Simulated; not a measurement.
**AlBN2H4: a spread of methods, bases and states**

Aim: run AlBN2H4 under a spread of inputs, and see what each costs and gives.

Computed with an electronic-structure code, Gaussian basis. Level: the settings change from run to run.

## 1. The relaxed structure

The structure was relaxed beforehand with PBE0-D4/def2-TZVP.

8 atoms, charge 0, spin multiplicity 1.

Atoms are counted from 1 here; the program's logs count them from 0.

Angles: N2–B1–Al3 53.5°, N2–B1–N4 107.1°, N2–B1–H5 126.5°, Al3–B1–N4 53.5°, Al3–B1–H5 180.0°, N4–B1–H5 126.5°, B1–N2–Al3 85.8°, B1–N2–H6 125.9°, Al3–N2–H6 148.3°, B1–Al3–N2 40.6°, B1–Al3–N4 40.6°, B1–Al3–H7 180.0°, N2–Al3–N4 81.3°, N2–Al3–H7 139.4°, N4–Al3–H7 139.4°, B1–N4–Al3 85.8°, B1–N4–H8 125.9°, Al3–N4–H8 148.3°.

Coordinates:

```xyz
8
AlBH4N2
B    -0.83627    0.37339   -0.22162
N     0.30757    1.07313    0.31623
Al    1.13062   -0.50940    0.27630
N    -0.45353   -1.01147   -0.37316
H    -1.90192    0.85164   -0.49127
H     0.35014    2.04864    0.53075
H     2.53048   -1.13775    0.63085
H    -1.03501   -1.74517   -0.72388
```

## 2. PBE0-DH/6-31++G**

Options: high accuracy.

The input, in.yaml:

```yaml
crystal:
  periodic: [false, false, false]
  atoms:
    - {symbol: B, position_ang: [-0.836266, 0.373386, -0.221615]}
    - {symbol: N, position_ang: [0.307571, 1.073126, 0.316229]}
    - {symbol: Al, position_ang: [1.130624, -0.509398, 0.276295]}
    - {symbol: N, position_ang: [-0.453526, -1.011467, -0.373158]}
    - {symbol: H, position_ang: [-1.901916, 0.851636, -0.491268]}
    - {symbol: H, position_ang: [0.350137, 2.048636, 0.530749]}
    - {symbol: H, position_ang: [2.530481, -1.137747, 0.630851]}
    - {symbol: H, position_ang: [-1.035006, -1.745173, -0.723882]}
basis:
  gaussian: {orbitals: "6-31++G**"}
hamiltonian: {xc: {name: PBE0-DH}}
accuracy: high
output: {forces: true}
```

Command:

```bash
$ dft run in.yaml --threads 2 --pin off --events-out ev --progress --plain --max-ram 4352MiB
```

The log of the run, cut to the lines that bear on the results:

```text
Functional definition: PBE0-DH
  name "PBE0-DH"
  cite "Brémond & Adamo, J. Chem. Phys. 135, 024106 (2011) doi:10.1063/1.3604569"
  cite "Perdew, Burke & Ernzerhof, Phys. Rev. Lett. 77, 3865 (1996) doi:10.1103/PhysRevLett.77.3865"
[...]
2154 factors; integrals over basis functions are off by at most 3.9e-9 eV
[...]
mean field -10310.37465618 eV, -378.8992799917 hartree, gradient 5.2e-8 eV, S^2 0.000000; 0 other end points of the search recorded, 0 dependent functions left out
8 core orbitals not correlated: weight in the atoms' cores, before any rotation towards them, 1.000 or more for the frozen orbitals, at most 0.000 for the correlated occupied ones
reference -10310.37465960 eV, -378.8992801174 hartree; 10, 10 occupied and 86, 86 virtual orbitals, 2154 factors
second order -16.36901072 eV of doubles, -0.00000000 eV of singles
[...]
Total energy: -10312.42078594 eV, -378.9744738735 hartree
Atom 0 at    -0.836266     0.373386    -0.221615 Å, force    -0.231378     0.103868    -0.058633 eV/Å
Atom 1 at     0.307571     1.073126     0.316229 Å, force    -0.106179     0.211270     0.006697 eV/Å
Atom 2 at     1.130624    -0.509398     0.276295 Å, force     0.482352    -0.216525     0.122211 eV/Å
Atom 3 at    -0.453526    -1.011467    -0.373158 Å, force    -0.208846    -0.069929    -0.086297 eV/Å
Atom 4 at    -1.901916     0.851636    -0.491268 Å, force     0.087780    -0.039399     0.022227 eV/Å
Atom 5 at     0.350137     2.048636     0.530749 Å, force     0.004811    -0.036021    -0.005785 eV/Å
Atom 6 at     2.530481    -1.137747     0.630851 Å, force    -0.054608     0.024532    -0.013891 eV/Å
Atom 7 at    -1.035006    -1.745173    -0.723882 Å, force     0.026069     0.022205     0.013471 eV/Å
Dipole moment:     0.205523    -0.092264     0.052090 e Å
```

It took 14 s on 2 threads of Arm Neoverse V2, shared host; peak memory 0.51 GiB.

Largest force 0.543 eV/Å, dipole 1.11 D.

## 3. BCCD(T)/6-31G*

Set apart from the defaults: a grid of angular degree 23, 1 DIIS vectors.

Changes to in.yaml since step 2:

```diff
@@ -12,5 +12,4 @@
 basis:
-  gaussian: {orbitals: "6-31++G**"}
-hamiltonian: {xc: {name: PBE0-DH}}
-accuracy: high
-output: {forces: true}
+  gaussian: {orbitals: "6-31G*", final_grid: {core_spheres: 8, valence_spheres: 7, degree: 23}}
+hamiltonian: {xc: {name: HF}}
+correlation: {method: bccd_t, diis_vectors: 1}
```

Same command.

The log of the run, cut to the lines that bear on the results:

```text
Functional definition: HF
  name "HF"
  cite "Fock, Z. Phys. 61, 126 (1930) doi:10.1007/BF01340294"
  parent pbe
[...]
708 factors; integrals over basis functions are off by at most 6.3e-4 eV
[...]
mean field -10283.54181288 eV, -377.9131911884 hartree, gradient 9.0e-6 eV, S^2 0.000000; 0 other end points of the search recorded, 0 dependent functions left out
8 core orbitals not correlated: weight in the atoms' cores, before any rotation towards them, 1.000 or more for the frozen orbitals, at most 0.000 for the correlated occupied ones
reference -10283.54181288 eV, -377.9131911884 hartree; 10, 10 occupied and 54, 54 virtual orbitals, 708 factors
second order -12.30597424 eV of doubles, -0.00000000 eV of singles
cycle   1  -12.64556093 eV  change   -3.4e-1 eV  update   8.9e-2
[...]
cycle  14  -13.03817954 eV  change   -3.7e-6 eV  update   6.5e-6
perturbative correction -0.42390322 eV, -0.0155781560 hartree
Total energy: -10297.00389564 eV, -378.4079136049 hartree
```

It took 1.1 s on 2 threads of Arm Neoverse V2, shared host.

## 4. BCCD(T)/6-31G*

This run has high accuracy.

Changes to in.yaml since step 3:

```diff
@@ -12,4 +12,5 @@
 basis:
-  gaussian: {orbitals: "6-31G*", final_grid: {core_spheres: 8, valence_spheres: 7, degree: 23}}
+  gaussian: {orbitals: "6-31G*"}
 hamiltonian: {xc: {name: HF}}
-correlation: {method: bccd_t, diis_vectors: 1}
+correlation: {method: bccd_t}
+accuracy: high
```

Same command.

The log of the run, cut to the lines that bear on the results:

```text
Functional definition: HF
  name "HF"
  cite "Fock, Z. Phys. 61, 126 (1930) doi:10.1007/BF01340294"
  parent pbe
[...]
1645 factors; integrals over basis functions are off by at most 3.9e-9 eV
[...]
mean field -10283.54188556 eV, -377.9131938594 hartree, gradient 8.3e-8 eV, S^2 0.000000; 0 other end points of the search recorded, 0 dependent functions left out
8 core orbitals not correlated: weight in the atoms' cores, before any rotation towards them, 1.000 or more for the frozen orbitals, at most 0.000 for the correlated occupied ones
reference -10283.54188556 eV, -377.9131938594 hartree; 10, 10 occupied and 54, 54 virtual orbitals, 1645 factors
second order -12.30602963 eV of doubles, -0.00000000 eV of singles
cycle   1  -12.64555798 eV  change   -3.4e-1 eV  update   8.9e-2
[...]
cycle  20  -13.03817352 eV  change  -2.3e-10 eV  update  7.6e-10
perturbative correction -0.42390539 eV, -0.0155782357 hartree
Total energy: -10297.00396447 eV, -378.4079161341 hartree
```

Wall time 2.8 s (2 threads of Arm Neoverse V2, shared host).

## 5. B2GP-PLYP/def2-SVPD

Options: high accuracy.

Changes to in.yaml since step 4:

```diff
@@ -12,5 +12,5 @@
 basis:
-  gaussian: {orbitals: "6-31G*"}
-hamiltonian: {xc: {name: HF}}
-correlation: {method: bccd_t}
+  gaussian: {orbitals: def2-SVPD}
+hamiltonian: {xc: {name: B2GP-PLYP}}
 accuracy: high
+output: {forces: true}
```

The command is unchanged.

The log of the run, cut to the lines that bear on the results:

```text
Functional definition: B2GP-PLYP
  name "B2GP-PLYP"
  cite "Karton, Tarnopolsky, Lamère, Schatz & Martin, J. Phys. Chem. A 112, 12868 (2008) doi:10.1021/jp801805p"
  cite "Becke, Phys. Rev. A 38, 3098 (1988) doi:10.1103/PhysRevA.38.3098"
  cite "Lee, Yang & Parr, Phys. Rev. B 37, 785 (1988) doi:10.1103/PhysRevB.37.785"
[...]
2376 factors; integrals over basis functions are off by at most 3.7e-9 eV
[...]
mean field -10301.98061991 eV, -378.5908048485 hartree, gradient 5.8e-8 eV, S^2 0.000000; 0 other end points of the search recorded, 0 dependent functions left out
8 core orbitals not correlated: weight in the atoms' cores, before any rotation towards them, 1.000 or more for the frozen orbitals, at most 0.000 for the correlated occupied ones
reference -10301.98063990 eV, -378.5908055830 hartree; 10, 10 occupied and 98, 98 virtual orbitals, 2376 factors
second order -15.80991477 eV of doubles, -0.00000000 eV of singles
[...]
Total energy: -10307.67220922 eV, -378.7999668976 hartree
Atom 0 at    -0.836266     0.373386    -0.221615 Å, force    -0.372710     0.167310    -0.094440 eV/Å
Atom 1 at     0.307571     1.073126     0.316229 Å, force    -0.059793     0.263275     0.033357 eV/Å
Atom 2 at     1.130624    -0.509398     0.276295 Å, force     0.868588    -0.389878     0.219991 eV/Å
Atom 3 at    -0.453526    -1.011467    -0.373158 Å, force    -0.208151    -0.143070    -0.101023 eV/Å
Atom 4 at    -1.901916     0.851636    -0.491268 Å, force    -0.035437     0.015898    -0.008949 eV/Å
Atom 5 at     0.350137     2.048636     0.530749 Å, force     0.025123     0.191578     0.047822 eV/Å
Atom 6 at     2.530481    -1.137747     0.630851 Å, force    -0.115486     0.051859    -0.029314 eV/Å
Atom 7 at    -1.035006    -1.745173    -0.723882 Å, force    -0.102134    -0.156971    -0.067445 eV/Å
Dipole moment:     0.210192    -0.094355     0.053258 e Å
```

It took 17 s on 2 threads of Arm Neoverse V2, shared host; peak memory 0.57 GiB.

Largest force 0.977 eV/Å, dipole 1.14 D.

## 6. CAM-B3LYP/cc-pVTZ-DK

This run has D3(BJ) dispersion, relativity set to scalar.

Changes to in.yaml since step 5:

```diff
@@ -12,5 +12,4 @@
 basis:
-  gaussian: {orbitals: def2-SVPD}
-hamiltonian: {xc: {name: B2GP-PLYP}}
-accuracy: high
+  gaussian: {orbitals: cc-pVTZ-DK}
+hamiltonian: {xc: {name: CAM-B3LYP}, dispersion: d3bj, pseudopotentials: {relativity: scalar}}
 output: {forces: true}
```

Same command.

The log of the run, cut to the lines that bear on the results:

```text
Functional definition: CAM-B3LYP
  name "CAM-B3LYP"
  cite "Yanai, Tew & Handy, Chem. Phys. Lett. 393, 51 (2004) doi:10.1016/j.cplett.2004.06.011"
  cite "Iikura, Tsuneda, Yanai & Hirao, J. Chem. Phys. 115, 3540 (2001) doi:10.1063/1.1383587"
  cite "Becke, Phys. Rev. A 38, 3098 (1988) doi:10.1103/PhysRevA.38.3098"
  cite "Lee, Yang & Parr, Phys. Rev. B 37, 785 (1988) doi:10.1103/PhysRevB.37.785"
  cite "Vosko, Wilk & Nusair, Can. J. Phys. 58, 1200 (1980) doi:10.1139/p80-159"
[...]
  # Exact exchange under (alpha + beta erf(omega r))/r, Becke's under what is left of 1/r.
[...]
1093 factors; their error is unknown
280 factors; integrals over basis functions are off by at most 2.0e-5 eV
[...]
mean field -10334.86082758 eV, -379.7991301934 hartree, gradient 1.7e-5 eV, S^2 0.000000; 0 other end points of the search recorded, 0 dependent functions left out
[...]
reference -10334.86095211 eV, -379.7991347697 hartree; 18, 18 occupied and 162, 162 virtual orbitals, 1093 factors
Total energy: -10334.97560642 eV, -379.8033482377 hartree
Relativity: scalar
Atom 0 at    -0.836266     0.373386    -0.221615 Å, force    -0.144245     0.064770    -0.036603 eV/Å
Atom 1 at     0.307571     1.073126     0.316229 Å, force    -0.100127    -0.017626    -0.038057 eV/Å
Atom 2 at     1.130624    -0.509398     0.276295 Å, force     0.263030    -0.118085     0.066679 eV/Å
Atom 3 at    -0.453526    -1.011467    -0.373158 Å, force    -0.060892     0.089834    -0.002519 eV/Å
Atom 4 at    -1.901916     0.851636    -0.491268 Å, force     0.136593    -0.061308     0.034584 eV/Å
Atom 5 at     0.350137     2.048636     0.530749 Å, force     0.003352    -0.035105    -0.006095 eV/Å
Atom 6 at     2.530481    -1.137747     0.630851 Å, force    -0.122157     0.054852    -0.030999 eV/Å
Atom 7 at    -1.035006    -1.745173    -0.723882 Å, force     0.024446     0.022669     0.013011 eV/Å
Dipole moment:     0.204695    -0.091889     0.051870 e Å
```

Wall time 3.5 s (2 threads of Arm Neoverse V2, shared host); peak memory 0.44 GiB.

Largest force 0.296 eV/Å, dipole 1.11 D.

## 7. wB97X-V/6-31++G**

Changes to in.yaml since step 6:

```diff
@@ -12,4 +12,4 @@
 basis:
-  gaussian: {orbitals: cc-pVTZ-DK}
-hamiltonian: {xc: {name: CAM-B3LYP}, dispersion: d3bj, pseudopotentials: {relativity: scalar}}
+  gaussian: {orbitals: "6-31++G**"}
+hamiltonian: {xc: {name: wB97X-V}}
 output: {forces: true}
```

The command is unchanged.

The log of the run, cut to the lines that bear on the results:

```text
Functional definition: wB97X-V
  name "wB97X-V"
  cite "Mardirossian & Head-Gordon, Phys. Chem. Chem. Phys. 16, 9904 (2014) doi:10.1039/C3CP54374A"
  cite "Becke, J. Chem. Phys. 107, 8554 (1997) doi:10.1063/1.475007"
  cite "Vydrov & Van Voorhis, J. Chem. Phys. 133, 244103 (2010) doi:10.1063/1.3521275"
[...]
      + integral(e_c_pw_opposite_spin*poly(b97_u_opposite, cos0, cos1)) + vv10(b, c)
920 factors; integrals over basis functions are off by at most 1.4e-3 eV
266 factors; integrals over basis functions are off by at most 1.9e-5 eV
[...]
mean field -10318.70097967 eV, -379.2052667361 hartree, gradient 6.8e-5 eV, S^2 0.000000; 0 other end points of the search recorded, 0 dependent functions left out
[...]
reference -10318.70097577 eV, -379.2052665929 hartree; 18, 18 occupied and 86, 86 virtual orbitals, 920 factors
Total energy: -10318.70097577 eV, -379.2052665929 hartree
Atom 0 at    -0.836266     0.373386    -0.221615 Å, force    -0.460604     0.206752    -0.116668 eV/Å
Atom 1 at     0.307571     1.073126     0.316229 Å, force     0.070284     0.253215     0.076145 eV/Å
Atom 2 at     1.130624    -0.509398     0.276295 Å, force     0.680885    -0.305628     0.172460 eV/Å
Atom 3 at    -0.453526    -1.011467    -0.373158 Å, force    -0.108385    -0.236148    -0.085689 eV/Å
Atom 4 at    -1.901916     0.851636    -0.491268 Å, force    -0.047486     0.021305    -0.011998 eV/Å
Atom 5 at     0.350137     2.048636     0.530749 Å, force     0.009233     0.218261     0.047822 eV/Å
Atom 6 at     2.530481    -1.137747     0.630851 Å, force    -0.013632     0.006139    -0.003512 eV/Å
Atom 7 at    -1.035006    -1.745173    -0.723882 Å, force    -0.130295    -0.163896    -0.078559 eV/Å
Dipole moment:     0.205342    -0.092183     0.052044 e Å
```

Run time: 6 s. Hardware: 2 threads of Arm Neoverse V2, shared host.

Largest force 0.766 eV/Å, dipole 1.11 D.

## 8. PBE0/def2-SVPD

Options: a grid of angular degree 11, D3(BJ) dispersion, the search for lower states set to light.

Changes to in.yaml since step 7:

```diff
@@ -12,4 +12,5 @@
 basis:
-  gaussian: {orbitals: "6-31++G**"}
-hamiltonian: {xc: {name: wB97X-V}}
+  gaussian: {orbitals: def2-SVPD, final_grid: {core_spheres: 5, valence_spheres: 4, degree: 11}}
+hamiltonian: {xc: {name: PBE0}, dispersion: d3bj}
+scf: {lower_state_search: light}
 output: {forces: true}
```

Launched as before.

The log of the run, cut to the lines that bear on the results:

```text
Functional definition: PBE0
  name "PBE0"
  cite "Adamo & Barone, J. Chem. Phys. 110, 6158 (1999) doi:10.1063/1.478522"
  cite "Perdew, Burke & Ernzerhof, Phys. Rev. Lett. 77, 3865 (1996) doi:10.1103/PhysRevLett.77.3865"
  parent pbe
[...]
1010 factors; their error is unknown
[...]
mean field -10309.01966649 eV, -378.8494850391 hartree, gradient 2.2e-5 eV, S^2 0.000000; 0 other end points of the search recorded, 0 dependent functions left out
[...]
reference -10309.01970279 eV, -378.8494863731 hartree; 18, 18 occupied and 98, 98 virtual orbitals, 1010 factors
Total energy: -10309.14267571 eV, -378.8540055444 hartree
Atom 0 at    -0.836266     0.373386    -0.221615 Å, force     0.075710    -0.033925     0.018999 eV/Å
Atom 1 at     0.307571     1.073126     0.316229 Å, force    -0.198336     0.209864    -0.025385 eV/Å
Atom 2 at     1.130624    -0.509398     0.276295 Å, force     0.591890    -0.265675     0.149900 eV/Å
Atom 3 at    -0.453526    -1.011467    -0.373158 Å, force    -0.274171     0.002157    -0.094075 eV/Å
Atom 4 at    -1.901916     0.851636    -0.491268 Å, force    -0.187860     0.084299    -0.047507 eV/Å
Atom 5 at     0.350137     2.048636     0.530749 Å, force     0.064502     0.188485     0.060815 eV/Å
Atom 6 at     2.530481    -1.137747     0.630851 Å, force     0.000177    -0.000064    -0.000001 eV/Å
Atom 7 at    -1.035006    -1.745173    -0.723882 Å, force    -0.071911    -0.185141    -0.062745 eV/Å
Dipole moment:     0.212918    -0.095578     0.053948 e Å
```

Wall time 1 s (2 threads of Arm Neoverse V2, shared host).

Largest force 0.666 eV/Å, dipole 1.15 D.

## 9. B2PLYP/aug-cc-pVTZ

Options: charge +1, multiplicity 2.

Changes to in.yaml since step 8:

```diff
@@ -12,5 +12,5 @@
 basis:
-  gaussian: {orbitals: def2-SVPD, final_grid: {core_spheres: 5, valence_spheres: 4, degree: 11}}
-hamiltonian: {xc: {name: PBE0}, dispersion: d3bj}
-scf: {lower_state_search: light}
-output: {forces: true}
+  gaussian: {orbitals: aug-cc-pVTZ}
+total_charge: 1
+magnetization: {spin_polarized: true, initial_magnetization: 1}
+hamiltonian: {xc: {name: B2PLYP}}
```

Launched as before.

The log of the run, cut to the lines that bear on the results:

```text
Functional definition: B2PLYP
  name "B2PLYP"
  cite "Grimme, J. Chem. Phys. 124, 034108 (2006) doi:10.1063/1.2148954"
  cite "Becke, Phys. Rev. A 38, 3098 (1988) doi:10.1103/PhysRevA.38.3098"
  cite "Lee, Yang & Parr, Phys. Rev. B 37, 785 (1988) doi:10.1103/PhysRevB.37.785"
[...]
1606 factors; integrals over basis functions are off by at most 1.3e-3 eV
[...]
mean field -10303.09771223 eV, -378.6318572340 hartree, gradient 5.9e-6 eV, S^2 0.802149; 3 other end points of the search recorded, 0 dependent functions left out
8 core orbitals not correlated: weight in the atoms' cores, before any rotation towards them, 1.000 or more for the frozen orbitals, at most 0.000 for the correlated occupied ones
reference -10303.09787658 eV, -378.6318632739 hartree; 10, 9 occupied and 262, 263 virtual orbitals, 1606 factors
second order -18.14377731 eV of doubles, -0.00000000 eV of singles
Total energy: -10307.99669646 eV, -378.8118915838 hartree
```

Wall time 41 s (2 threads of Arm Neoverse V2, shared host); peak memory 1.4 GiB.

⟨S²⟩ 0.802.

## 10. B3LYP/cc-pVDZ

This run has charge -1, multiplicity 2, a grid of angular degree 47, high accuracy.

Changes to in.yaml since step 9:

```diff
@@ -12,5 +12,7 @@
 basis:
-  gaussian: {orbitals: aug-cc-pVTZ}
-total_charge: 1
+  gaussian: {orbitals: cc-pVDZ, final_grid: {core_spheres: 20, valence_spheres: 16, degree: 47}}
+total_charge: -1
 magnetization: {spin_polarized: true, initial_magnetization: 1}
-hamiltonian: {xc: {name: B2PLYP}}
+hamiltonian: {xc: {name: B3LYP}}
+accuracy: high
+output: {forces: true}
```

The command is unchanged.

The log of the run, cut to the lines that bear on the results:

```text
Functional definition: B3LYP
  name "B3LYP"
  cite "Stephens, Devlin, Chabalowski & Frisch, J. Phys. Chem. 98, 11623 (1994) doi:10.1021/j100096a001"
  cite "Becke, Phys. Rev. A 38, 3098 (1988) doi:10.1103/PhysRevA.38.3098"
  cite "Lee, Yang & Parr, Phys. Rev. B 37, 785 (1988) doi:10.1103/PhysRevB.37.785"
  cite "Vosko, Wilk & Nusair, Can. J. Phys. 58, 1200 (1980) doi:10.1139/p80-159"
[...]
1865 factors; integrals over basis functions are off by at most 3.8e-9 eV
[...]
mean field -10320.44771169 eV, -379.2694579540 hartree, gradient 3.2e-8 eV, S^2 0.753795; 1 other end points of the search recorded, 0 dependent functions left out
[...]
reference -10320.44774921 eV, -379.2694593327 hartree; 19, 18 occupied and 61, 62 virtual orbitals, 1865 factors
Total energy: -10320.44774921 eV, -379.2694593327 hartree
Atom 0 at    -0.836266     0.373386    -0.221615 Å, force     0.005977    -0.002619     0.001322 eV/Å
Atom 1 at     0.307571     1.073126     0.316229 Å, force    -1.000943     0.772157    -0.187115 eV/Å
Atom 2 at     1.130624    -0.509398     0.276295 Å, force     2.747696    -1.233091     0.695156 eV/Å
Atom 3 at    -0.453526    -1.011467    -0.373158 Å, force    -1.203568     0.217179    -0.370649 eV/Å
Atom 4 at    -1.901916     0.851636    -0.491268 Å, force    -0.500907     0.224814    -0.126790 eV/Å
Atom 5 at     0.350137     2.048636     0.530749 Å, force    -0.046845     0.323026     0.050017 eV/Å
Atom 6 at     2.530481    -1.137747     0.630851 Å, force     0.234920    -0.105505     0.059675 eV/Å
Atom 7 at    -1.035006    -1.745173    -0.723882 Å, force    -0.236330    -0.195960    -0.121615 eV/Å
Dipole moment:    -0.463747     0.208097    -0.117266 e Å
```

It took 6 s on 2 threads of Arm Neoverse V2, shared host.

Largest force 3.091 eV/Å, ⟨S²⟩ 0.754.

## 11. The runs in one table

```csv
level,charge,multiplicity,geometry,functions,energy (eV),time
PBE0-DH/6-31++G**,0,1,relaxed,104,-10312.421,14 s
BCCD(T)/6-31G*,0,1,relaxed,72,-10297.004,1.1 s
BCCD(T)/6-31G*,0,1,relaxed,72,-10297.004,2.8 s
B2GP-PLYP/def2-SVPD,0,1,relaxed,116,-10307.672,17 s
CAM-B3LYP/cc-pVTZ-DK,0,1,relaxed,180,-10334.976,3.5 s
wB97X-V/6-31++G**,0,1,relaxed,104,-10318.701,6 s
PBE0/def2-SVPD,0,1,relaxed,116,-10309.143,1 s
B2PLYP/aug-cc-pVTZ,1,2,relaxed,280,-10307.997,41 s
B3LYP/cc-pVDZ,-1,2,relaxed,80,-10320.448,6 s
```

## 12. Results

| quantity | value |
| --- | --- |
| runs | 9 |
| quickest | PBE0/def2-SVPD, 1 s |
| slowest | B2PLYP/aug-cc-pVTZ, 41 s |
| spread of total energies, same state and geometry | 38.0 eV |
| dipole, same state and geometry | 1.11 to 1.15 D |

In words: B2PLYP/aug-cc-pVTZ took 41 times as long as PBE0/def2-SVPD. The totals spread over 38 eV; they can't be compared across methods or bases. Relativity, where set, shifts totals too. At the PBE0-D4/def2-TZVP geometry and in the same state, other levels leave forces up to 0.98 eV/Å (B2GP-PLYP/def2-SVPD). The dipole changes by 4 % between the lowest and highest value.
